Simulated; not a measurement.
# SiNi: properties at the relaxed cell

Aim: for SiNi, compare with the cell as listed.

Method: DFT PBE, scalar-relativistic, plane waves, PAW.

1 further run of the same task is left out (set aside as unsound or not needed).

## 1. The structure to begin with

Symmetry: P2_13, No. 198, cubic system. The conventional cell has a = 4.519 Å, b = 4.519 Å, c = 4.519 Å, α = 90.00°, β = 90.00°, γ = 90.00°. Si (site symmetry 3) is surrounded by 7 Ni at 2.37 to 2.45 Å. Ni (site symmetry 3) is surrounded by 7 Si at 2.37 to 2.45 Å.

Structure file:

```cif
data_structure
_symmetry_space_group_name_H-M 'P2_13'
_symmetry_Int_Tables_number 198
_cell_length_a 4.5186
_cell_length_b 4.5186
_cell_length_c 4.5186
_cell_angle_alpha 90.000
_cell_angle_beta 90.000
_cell_angle_gamma 90.000
_cell_volume 92.26
loop_
_atom_site_label
_atom_site_type_symbol
_atom_site_symmetry_multiplicity
_atom_site_Wyckoff_symbol
_atom_site_fract_x
_atom_site_fract_y
_atom_site_fract_z
_atom_site_occupancy
Si1 Si 4 a 0.84641 0.84641 0.84641 1
Ni1 Ni 4 a 0.14884 0.14884 0.14884 1
```

This cell was relaxed beforehand with the same method: volume 11.53 Å³/atom, gap on the mesh none (metal).

## 2. Back to the database's cell

Input file input.yaml:

```yaml
crystal:
  lattice:
    - [4.49678, 0.0, 0.0]
    - [0.0, 4.49678, 0.0]
    - [0.0, 0.0, 4.49678]
  atoms:
    - { symbol: Si, position: [0.8601, 0.8601, 0.8601] }
    - { symbol: Si, position: [0.6399, 0.1399, 0.3601] }
    - { symbol: Si, position: [0.3601, 0.6399, 0.1399] }
    - { symbol: Si, position: [0.1399, 0.3601, 0.6399] }
    - { symbol: Ni, position: [0.147, 0.147, 0.147] }
    - { symbol: Ni, position: [0.353, 0.853, 0.647] }
    - { symbol: Ni, position: [0.647, 0.353, 0.853] }
    - { symbol: Ni, position: [0.853, 0.647, 0.353] }
basis:
  ecutwfc: 420
kpoints:
  mp_grid: { grid: [8, 8, 8] }
hamiltonian:
  xc: pbe
scf:
  occupations: { method: gaussian, width: 0.1 }
output:
  forces: true
  stress: true
  eigenvalues: true
  populations: true
```

The run is started by

```bash
> dft run input.yaml --threads 2 --pin off --max-ram 5120MiB --backend cpu --events-out ev --progress --plain --runs-dir out
```

Output, cut to the lines that bear on the results:

```text
Warning: RAYON_NUM_THREADS=2 ignored (pool sized by the plan → 2); use --threads N
[...]
Pseudopotentials: kind: paw
Pseudopotential: Si, paw, valence charge 4, recommended cutoff 420 eV (normal), Si.paw
Pseudopotential: Ni, paw, valence charge 18, recommended cutoff 420 eV (normal), Ni.paw
Functional definition: PBE
[...]
Crystal: 8 atoms, lattice volume = 90.930 Å³
Basis set: ecut = 420 eV, 1791 PW (Γ), exchange–correlation on 64×64×64 points (8 copies of the dense FFT grid, shifted against one another)
Bands: 53, of which v1, the nominal top of the filled ones, is band 44 counted from 1 (43 counted from 0)
Symmetry: 12 space group operations
Space group: P213 (ITA 198), of the structure as read, at distance tolerance 4.5e-5 Å
k-points: 45 of 512 (time reversal used)
[...]
SCF iter   1: F=—  HF=-25905.080415 eV  |F-HF|=—  |Δ(HF+E_count)|=         —  Δρ=4.56e-3  dr2=9.48e-3  ethr=1.77e-3  ⟨swp⟩=7.5  Hψ=9459  notcnv=0  defer=1
[...]
SCF iter   7: F=-25905.079548 eV  HF=-25905.079548 eV  |F-HF|=5.45e-8  |Δ(HF+E_count)|=   1.02e-7  Δρ=1.01e-5  dr2=6.83e-8  ethr=1.14e-10  ⟨swp⟩=9.5  Hψ=10726  notcnv=0
[...]
SCF converged after 7 iterations
Free energy (F): -25905.079548 eV
[...]
E sigma→0 (E₀):  -25905.074222 eV
Entropy (-TS):   -0.010651 eV (-1.331 meV/atom)
Fermi energy:    16.551739 eV
[...]
--- Forces (eV/Å), atoms counted from 1 ---
  atom   1  Si    -0.68353253    -0.68353253    -0.68353253
  atom   2  Si     0.68353253     0.68353253    -0.68353253
  atom   3  Si    -0.68353253     0.68353253     0.68353253
  atom   4  Si     0.68353253    -0.68353253     0.68353253
  atom   5  Ni     0.20346665     0.20346665     0.20346665
  atom   6  Ni    -0.20346665    -0.20346665     0.20346665
  atom   7  Ni     0.20346665    -0.20346665    -0.20346665
  atom   8  Ni    -0.20346665     0.20346665    -0.20346665
[...]
--- Stress (GPa, compression-positive) ---
        3.809018       0.000000      -0.000000
        0.000000       3.809018       0.000000
       -0.000000       0.000000       3.809018
  P = ⅓ Tr σ = 3.8090 GPa (38.090 kbar)
--- Band table (eV; the first three rows and the last of 45) ---
[...]
--- Löwdin populations: 8 sites ---
  site symbol       q [e]
     0     Si      4.2372
     1     Si      4.2372
     2     Si      4.2372
     3     Si      4.2372
     4     Ni     17.4899
     5     Ni     17.4899
     6     Ni     17.4899
     7     Ni     17.4899
  spilling = 0.012404 (of n_electrons = 88.000000)
```

Run time: 15 s. Hardware: 2 threads of Arm Neoverse V1, shared host; peak memory 0.44 GiB.

Per atom:

```tsv
atom	Löwdin electrons
Si1	4.24
Si2	4.24
Si3	4.24
Si4	4.24
Ni5	17.49
Ni6	17.49
Ni7	17.49
Ni8	17.49
```

The Löwdin counts miss 1.09 of the 88 electrons, which the atomic orbitals do not span, so they are no charges.

## 3. Atoms relaxed in the listed cell

input.yaml, as its differences from that of step 2:

```diff
@@ -26,2 +26,5 @@
   eigenvalues: true
-  populations: true
+relax:
+  adjacent_minimum: "off"
+  f_tol: 0.01
+  max_steps: 40
```

The run is started by

```bash
> dft run input.yaml --threads 2 --pin off --max-ram 5120MiB --backend cpu --events-out ev --progress --plain --runs-dir out
```

Output, cut to the lines that bear on the results:

```text
Warning: output.stress: scf.convergence.dr2_threshold = 1e-7 eV (the SCF's general default) is looser than the 8e-10 eV advised for a printed stress (1e-10 eV for each atom of the cell: 8). What an SCF threshold leaves in a stress goes as its square root, and in the free energy as the [...]
Warning: RAYON_NUM_THREADS=2 ignored (pool sized by the plan → 2); use --threads N
[...]
Pseudopotentials: kind: paw
Pseudopotential: Si, paw, valence charge 4, recommended cutoff 420 eV (normal), Si.paw
Pseudopotential: Ni, paw, valence charge 18, recommended cutoff 420 eV (normal), Ni.paw
Functional definition: PBE
[...]
Crystal: 8 atoms, lattice volume = 90.930 Å³
Basis set: ecut = 420 eV, 1791 PW (Γ), exchange–correlation on 64×64×64 points (8 copies of the dense FFT grid, shifted against one another)
Bands: 53, of which v1, the nominal top of the filled ones, is band 44 counted from 1 (43 counted from 0)
Symmetry: 12 space group operations
Space group: P213 (ITA 198), of the structure as read, at distance tolerance 4.5e-5 Å
[...]
  atom   8  Ni     0.00193965    -0.00193965     0.00193965
[...]
--- Stress (GPa, compression-positive) ---
        2.726227       0.000000      -0.000000
        0.000000       2.726227       0.000000
       -0.000000      -0.000000       2.726227
  P = ⅓ Tr σ = 2.7262 GPa (27.262 kbar)
--- Band table (eV; the first three rows and the last of 45) ---
[...]
--- Relaxed structure (5 steps of the walk, 5 accepted, 0 SCFs on fresh bases) ---
  F+E_penalty+E_count = -25905.33255646 eV   max|allowed force component| = 3.204e-3 eV/Å
  atoms:
    - { symbol: Si, position: [0.8464654127434086, 0.8464654127434086, 0.8464654127434086] }
    - { symbol: Si, position: [0.6535345872565914, 0.1535345872565914, 0.34646541274340853] }
    - { symbol: Si, position: [0.34646541274340853, 0.6535345872565914, 0.1535345872565914] }
    - { symbol: Si, position: [0.1535345872565914, 0.34646541274340853, 0.6535345872565914] }
    - { symbol: Ni, position: [0.14912445594896606, 0.14912445594896606, 0.14912445594896606] }
    - { symbol: Ni, position: [0.35087554405103394, 0.8508755440510339, 0.6491244559489661] }
    - { symbol: Ni, position: [0.6491244559489661, 0.35087554405103394, 0.8508755440510339] }
    - { symbol: Ni, position: [0.8508755440510339, 0.6491244559489661, 0.35087554405103394] }
```

It took 59 s on 2 threads of Arm Neoverse V1, shared host; peak memory 0.45 GiB.

Step by step:

```
step  energy from step 1 (eV/cell)  largest force component (eV/Å)
   1                        0.0000                          0.6835
   2                       -0.1377                          0.4546
   3                       -0.2519                          0.0276
   4                       -0.2527                          0.0133
   5                       -0.2530                          0.0032
```

Step 1 is the start.

## 4. Changing settings: ecutwfc 350 eV

Input file input.yaml:

```yaml
crystal:
  lattice:
    - [4.49678, 0.0, 0.0]
    - [0.0, 4.49678, 0.0]
    - [0.0, 0.0, 4.49678]
  atoms:
    - { symbol: Si, position: [0.8464654127, 0.8464654127, 0.8464654127] }
    - { symbol: Si, position: [0.6535345873, 0.1535345873, 0.3464654127] }
    - { symbol: Si, position: [0.3464654127, 0.6535345873, 0.1535345873] }
    - { symbol: Si, position: [0.1535345873, 0.3464654127, 0.6535345873] }
    - { symbol: Ni, position: [0.1491244559, 0.1491244559, 0.1491244559] }
    - { symbol: Ni, position: [0.3508755441, 0.8508755441, 0.6491244559] }
    - { symbol: Ni, position: [0.6491244559, 0.3508755441, 0.8508755441] }
    - { symbol: Ni, position: [0.8508755441, 0.6491244559, 0.3508755441] }
basis:
  ecutwfc: "350 eV"
kpoints:
  mp_grid: { grid: [8, 8, 8] }
hamiltonian:
  xc: pbe
scf:
  occupations: { method: gaussian, width: 0.1 }
output:
  forces: true
  eigenvalues: true
  stress: true
```

The run is started by

```bash
> dft run input.yaml --threads 2 --pin off --max-ram 5120MiB --backend cpu --events-out ev --progress --plain --runs-dir out
```

Output, cut to the lines that bear on the results:

```text
Warning: basis.ecutwfc = 350 eV is below the records' recommended 420 eV, and the density's cutoff is lower with it unless basis.ecutrho_ratio is high enough to keep the records' density cutoff: compare with a run at a higher cutoff
Warning: RAYON_NUM_THREADS=2 ignored (pool sized by the plan → 2); use --threads N
[...]
Pseudopotentials: kind: paw
Pseudopotential: Si, paw, valence charge 4, recommended cutoff 420 eV (normal), Si.paw
Pseudopotential: Ni, paw, valence charge 18, recommended cutoff 420 eV (normal), Ni.paw
Functional definition: PBE
[...]
Crystal: 8 atoms, lattice volume = 90.930 Å³
Basis set: ecut = 350 eV, 1357 PW (Γ), exchange–correlation on 60×60×60 points (8 copies of the dense FFT grid, shifted against one another)
Bands: 53, of which v1, the nominal top of the filled ones, is band 44 counted from 1 (43 counted from 0)
Symmetry: 12 space group operations
Space group: P213 (ITA 198), of the structure as read, at distance tolerance 4.5e-5 Å
k-points: 45 of 512 (time reversal used)
[...]
SCF iter   6: F=-25905.247532 eV  HF=-25905.247532 eV  |F-HF|=3.93e-10  |Δ(HF+E_count)|=   1.24e-7  Δρ=7.46e-6  dr2=3.57e-8  ethr=1.14e-10  ⟨swp⟩=8.6  Hψ=10633  notcnv=0
[...]
SCF converged after 6 iterations
Free energy (F): -25905.247532 eV
[...]
E sigma→0 (E₀):  -25905.242209 eV
Entropy (-TS):   -0.010646 eV (-1.331 meV/atom)
Fermi energy:    16.544162 eV
[...]
--- Forces (eV/Å), atoms counted from 1 ---
  atom   1  Si     0.00402552     0.00402552     0.00402552
  atom   2  Si    -0.00402552    -0.00402552     0.00402552
  atom   3  Si     0.00402552    -0.00402552    -0.00402552
  atom   4  Si    -0.00402552     0.00402552    -0.00402552
  atom   5  Ni    -0.00403135    -0.00403135    -0.00403135
  atom   6  Ni     0.00403135     0.00403135    -0.00403135
  atom   7  Ni    -0.00403135     0.00403135     0.00403135
  atom   8  Ni     0.00403135    -0.00403135     0.00403135
[...]
--- Stress (GPa, compression-positive) ---
        2.913289       0.000000      -0.000000
        0.000000       2.913289      -0.000000
       -0.000000       0.000000       2.913289
  P = ⅓ Tr σ = 2.9133 GPa (29.133 kbar)
--- Band table (eV; the first three rows and the last of 45) ---
[...]
```

Run time: 8.4 s. Hardware: 2 threads of Arm Neoverse V1, shared host; peak memory 0.38 GiB.

```tsv
run	ending	energy change	pressure (GPa)	gap (eV)	force (eV/Å)	cycles	time
step 3	converged	0	2.7	0.00	0.01	-	59 s
variant	converged	+10.6 meV/atom	2.9	0.00	0.01	6	8.4 s
```

Changing the cutoff moves the energy by +10.6 meV/atom. The lower cutoff gives the higher energy: the smaller basis describes the state less well. The log warns that the cutoff is under what these potentials recommend, so the shift is basis error. These settings are too coarse to quote as the system's properties.

## 5. Summary of results

```
                                        quantity                                                            value
                                     listed cell  33.0 meV/atom above the relaxed cell, 3.8 GPa, gap none (metal)
                      listed cell, atoms relaxed   1.4 meV/atom above the relaxed cell, 2.7 GPa, gap none (metal)
step 4, run with ecutwfc 350 eV (against step 3)                                                   +10.6 meV/atom
```

**Reading.** Held at the listed cell, the crystal is under 2.7 GPa and lies 1.4 meV/atom higher. The final runs have no spin polarisation, so no magnetic state was tried and one may lie lower.
